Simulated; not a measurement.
# Tl: response to strain

Tl is deformed so: equal xx and yy strain of -1 %. What stress and forces result, by LAPW, PAW and all-electron datasets made for the crystal?

Method: DFT LDA, scalar-relativistic.

**1. The system as given**

The structure is hexagonal, space group P6_3/mmc (No. 194). The conventional cell has a = 3.456 Å, b = 3.456 Å, c = 5.525 Å, α = 90.00°, β = 90.00°, γ = 120.00°. Tl (site symmetry -6m2) is surrounded by 12 Tl at 3.41 to 3.46 Å.

Coordinates:

```cif
data_structure
_symmetry_space_group_name_H-M 'P6_3/mmc'
_symmetry_Int_Tables_number 194
_cell_length_a 3.4560
_cell_length_b 3.4560
_cell_length_c 5.5250
_cell_angle_alpha 90.000
_cell_angle_beta 90.000
_cell_angle_gamma 120.000
_cell_volume 57.15
loop_
_atom_site_label
_atom_site_type_symbol
_atom_site_symmetry_multiplicity
_atom_site_Wyckoff_symbol
_atom_site_fract_x
_atom_site_fract_y
_atom_site_fract_z
_atom_site_occupancy
Tl1 Tl 2 c 0.33333 0.66667 0.25000 1
```

The file gives the conventional cell by its symmetry; the runs use the cell typed in the input.

Atoms are numbered in the order of the input: Tl1, Tl2.

**2. The deformed structure**

Space group P6_3/mmc before, P6_3/mmc after.

**3. All-electron LAPW**

The input, input.yaml:

```yaml
crystal:
  lattice:
    - [3.4214383729, 0.0, 0.0]
    - [-1.7107191865, 2.9630525485, 0.0]
    - [0.0, 0.0, 5.525]
  atoms:
    - { symbol: Tl, position: [0.3333333333, 0.6666666667, 0.25] }
    - { symbol: Tl, position: [0.6666666667, 0.3333333333, 0.75] }
kpoints:
  mp_grid: { grid: [11, 11, 6] }
  band_path:
    path:
      - [0.0, 0.0, 0.0]
      - [0.5, 0.0, 0.0]
      - [0.3333333333, 0.3333333333, 0.0]
      - [0.0, 0.0, 0.0]
      - [0.0, 0.0, 0.5]
      - [0.5, 0.0, 0.5]
      - [0.3333333333, 0.3333333333, 0.5]
      - [0.0, 0.0, 0.5]
      - [0.5, 0.0, 0.5]
    npoints: 5
scf:
  occupations: { method: fermi_dirac, width: 0.05 }
hamiltonian:
  xc: lda
  pseudopotentials: { kind: all_electron, lapw: { basis_error: 0.0005 } }
output:
  forces: true
  stress: true
  eigenvalues: true
```

Launch:

```console
dft run input.yaml --threads 1 --pin off --max-ram 3072MiB --backend cpu --events-out ev --progress --plain --runs-dir out
```

The log of the run (excerpt; [...] marks lines left out):

```text
LAPW: plane waves up to 6.910 Å⁻¹, error target 5.0e-4 eV per atom; small_component_spin mean_spin; Tl in spheres of 1.698 Å, 35 of its electrons in bands, Dirac shells []
[...]
Pseudopotentials: kind: all_electron
Pseudopotential: Tl, LAPW, valence charge 35, Koelling and Harmon's equation, gaussian nucleus
Functional definition: SPW92
[...]
Crystal: 2 atoms, lattice volume = 56.012 Å³
Basis set: ecut = 181.91237355659229 eV, 313 PW (Γ), exchange–correlation at level 2
Bands: 42, of which v1, the nominal top of the filled ones, is band 35 counted from 1 (34 counted from 0)
Symmetry: 24 space group operations
Space group: P63/mmc (ITA 194), of the structure as read, at distance tolerance 3.8e-5 Å
k-points: 64 of 726
[...]
SCF iter   1: F=—  HF=-1100957.842884 eV  |F-HF|=—  |Δ(HF+E_count)|=         —  Δρ=3.83e-3  dr2=5.89e-3  ethr=8.34e-6  ⟨swp⟩=3.8  Hψ=17810  notcnv=0
[...]
SCF iter   6: F=-1100957.774516 eV  HF=-1100957.774516 eV  |F-HF|=2.79e-8  |Δ(HF+E_count)|=   4.49e-6  Δρ=7.63e-6  dr2=2.47e-8  ethr=5.76e-9  ⟨swp⟩=2.8  Hψ=8151  notcnv=0
[...]
NSCF: frozen V_eff on 41 k-points
SCF converged after 6 iterations
Free energy (F): -1100957.774516 eV
[...]
E sigma→0 (E₀):  -1100957.770404 eV
Entropy (-TS):   -0.008223 eV (-4.112 meV/atom)
Fermi energy:    15.608582 eV
[...]
--- Forces (eV/Å), atoms counted from 1 ---
  atom   1  Tl    -0.00000000     0.00000000    -0.00000000
  atom   2  Tl     0.00000000    -0.00000000     0.00000000
[...]
--- Stress (GPa, compression-positive) ---
       -1.049365       0.000000      -0.000000
        0.000000      -1.049365       0.000000
       -0.000000       0.000000      -1.263977
  P = ⅓ Tr σ = -1.1209 GPa (-11.209 kbar)
--- Band table (eV; the first three rows and the last of 64) ---
[...]
```

Run time: 13 s. Hardware: 1 thread of Intel Xeon 6975P-C (Granite Rapids), shared host; peak memory 0.42 GiB.

In short: pressure -1.12 GPa; no gap.

**4. PAW with frozen cores**

The input, input.yaml:

```yaml
crystal:
  lattice:
    - [3.4214383729, 0.0, 0.0]
    - [-1.7107191865, 2.9630525485, 0.0]
    - [0.0, 0.0, 5.525]
  atoms:
    - { symbol: Tl, position: [0.3333333333, 0.6666666667, 0.25] }
    - { symbol: Tl, position: [0.6666666667, 0.3333333333, 0.75] }
kpoints:
  mp_grid: { grid: [11, 11, 6] }
scf:
  occupations: { method: fermi_dirac, width: 0.05 }
hamiltonian:
  xc: lda
  pseudopotentials: { kind: paw }
output:
  forces: true
  stress: true
  eigenvalues: true
  efg: { contact_densities: true }
```

Launch:

```console
dft run input.yaml --threads 1 --pin off --max-ram 3072MiB --backend cpu --events-out ev --progress --plain --runs-dir out
```

The log of the run (excerpt; [...] marks lines left out):

```text
Tl: output.efg is read without spin–orbit coupling, which moves field gradients at and beside such atoms by some per cent and up to a factor of two; PAW files take it under magnetization.noncollinear and magnetization.spin_orbit
[...]
Pseudopotentials: kind: paw
Pseudopotential: Tl, paw, valence charge 13, recommended cutoff 420 eV (normal)
[... 1 set-up line as earlier in the session ...]
[...]
Crystal: 2 atoms, lattice volume = 56.012 Å³
Basis set: ecut = 420 eV, 1099 PW (Γ)
Bands: 17, of which v1, the nominal top of the filled ones, is band 13 counted from 1 (12 counted from 0)
[... 2 set-up lines as earlier in the session ...]
k-points: 64 of 726
[...]
SCF iter   1: F=—  HF=-22293.194675 eV  |F-HF|=—  |Δ(HF+E_count)|=         —  Δρ=4.98e-3  dr2=1.15e-2  ethr=1.77e-3  ⟨swp⟩=6.1  Hψ=5510  notcnv=0
[...]
  atom   1  Tl    -0.00000000     0.00000000     0.00000000
  atom   2  Tl     0.00000000    -0.00000000    -0.00000000
[...]
--- Stress (GPa, compression-positive) ---
       -1.058329       0.000000      -0.000000
        0.000000      -1.058329       0.000000
       -0.000000       0.000000      -1.275020
  P = ⅓ Tr σ = -1.1306 GPa (-11.306 kbar)
--- PAW observables at the nuclei: V_zz in 10²¹ V/m², potentials from the cell's mean, atoms counted from 1 ---
  atom   1  Tl V_zz =    -1.403475   η = 0.0000   by run symmetry: allowed
            electrostatic potential = -17135.944376 V   contact ρ = 15225306.381078 e/Å³
  atom   2  Tl V_zz =    -1.403475   η = 0.0000   by run symmetry: allowed
            electrostatic potential = -17135.944376 V   contact ρ = 15225306.381078 e/Å³
--- Band table (eV; the first three rows and the last of 64) ---
  k-point 0: bands = ["-1.4606", "-1.2140", "-1.1829", "-1.1829", "-1.1274", "-1.1274", "-1.0428", "-1.0428", "-0.6970", "-0.6970", "0.0905", "5.0660", "7.3530", "18.4880", "18.4880", "20.5945", "20.5945"]
[...]
```

Run time: 2.1 s. Hardware: 1 thread of Intel Xeon 6975P-C (Granite Rapids), shared host; peak memory 0.41 GiB.

Result: pressure -1.13 GPa; no gap; Vzz Tl1 -1.40 (η = 0.00) (10²¹ V/m²).

**5. Datasets made for this crystal**

input.yaml, as its differences from that of step 4:

```diff
@@ -14,3 +14,3 @@
   xc: lda
-  pseudopotentials: { kind: paw }
+  pseudopotentials: { kind: all_electron, datasets: crystal }
 output:
```

Launch:

```console
dft run input.yaml --threads 1 --pin off --max-ram 3072MiB --backend cpu --events-out ev --progress --plain --runs-dir out
```

The log of the run (excerpt; [...] marks lines left out):

```text
[...]
band count auto-derived: 18 (N_el = 26.0; filled up to band 13; 17 by the electrons, moments and atoms)
Tl: output.efg is read without spin–orbit coupling, which moves field gradients at and beside such atoms by some per cent and up to a factor of two; PAW files take it under magnetization.noncollinear and magnetization.spin_orbit
[...]
[... 1 set-up line as earlier in the session ...]
Pseudopotential: Tl, paw, valence charge 13, recommended cutoff 260 eV (normal), Koelling and Harmon's equation, gaussian nucleus
[... 1 set-up line as earlier in the session ...]
[...]
Crystal: 2 atoms, lattice volume = 56.012 Å³
Basis set: ecut = 260 eV, 549 PW (Γ)
Bands: 18, of which v1, the nominal top of the filled ones, is band 13 counted from 1 (12 counted from 0)
[... 2 set-up lines as earlier in the session ...]
k-points: 64 of 726
[...]
--- Forces (eV/Å), atoms counted from 1 ---
  atom   1  Tl     0.00000000     0.00000000     0.00000000
  atom   2  Tl    -0.00000000    -0.00000000    -0.00000000
[...]
--- Stress (GPa, compression-positive) ---
       -1.049703       0.000000      -0.000000
        0.000000      -1.049703       0.000000
       -0.000000       0.000000      -1.264254
  P = ⅓ Tr σ = -1.1212 GPa (-11.212 kbar)
--- PAW observables at the nuclei: V_zz in 10²¹ V/m², potentials from the cell's mean, atoms counted from 1 ---
  atom   1  Tl V_zz =    -1.408542   η = 0.0000   by run symmetry: allowed
            electrostatic potential = -17129.395044 V   contact ρ = 15214804.027191 e/Å³
  atom   2  Tl V_zz =    -1.408542   η = 0.0000   by run symmetry: allowed
            electrostatic potential = -17129.395044 V   contact ρ = 15214804.027191 e/Å³
--- Band table (eV; the first three rows and the last of 64) ---
  k-point 0: bands = ["3.8740", "4.1209", "4.1522", "4.1522", "4.2077", "4.2077", "4.2922", "4.2922", "4.6382", "4.6382", "5.4257", "10.4024", "12.6866", "23.8212", "23.8212", "25.9277"]
[...]
```

It took 3.7 s on 1 thread of Intel Xeon 6975P-C (Granite Rapids), shared host; peak memory 0.41 GiB.

Read from it: pressure -1.12 GPa; no gap; Vzz Tl1 -1.41 (η = 0.00) (10²¹ V/m²).

**6. Stress and forces compared**

Stress (GPa, compression positive):

```csv
method,xx,yy,zz,yz,xz,xy
LAPW,-1.05,-1.05,-1.26,0.00,0.00,0.00
PAW,-1.06,-1.06,-1.28,0.00,0.00,0.00
crystal datasets,-1.05,-1.05,-1.26,0.00,0.00,0.00
```

| method | pressure (GPa) | Vzz Tl1 (10²¹ V/m²) | SCF cycles, all passes |
| --- | --- | --- | --- |
| LAPW | -1.12 | – | 6 |
| PAW | -1.13 | -1.40 | 6 |
| crystal datasets | -1.12 | -1.41 | 8 |

**7. Outcome**

| quantity | value |
| --- | --- |
| pressure | LAPW -1.12, PAW -1.13, crystal datasets -1.12 GPa |
| largest shear or deviatoric stress (LAPW) | 0.14 GPa |

In words: The largest part of the stress beyond the pressure is 0.14 GPa in size, in the zz component; the atoms are carried along and not relaxed. No run of the undeformed cell stands beside it, so the pressure holds what the given cell had before the change. PAW: stress within 0.01 GPa of LAPW. Crystal datasets: stress within 0.01 GPa of LAPW. Spin-orbit coupling is left out, though the cell holds Tl; in elements this heavy it can shift bands and gaps by tenths of an eV.
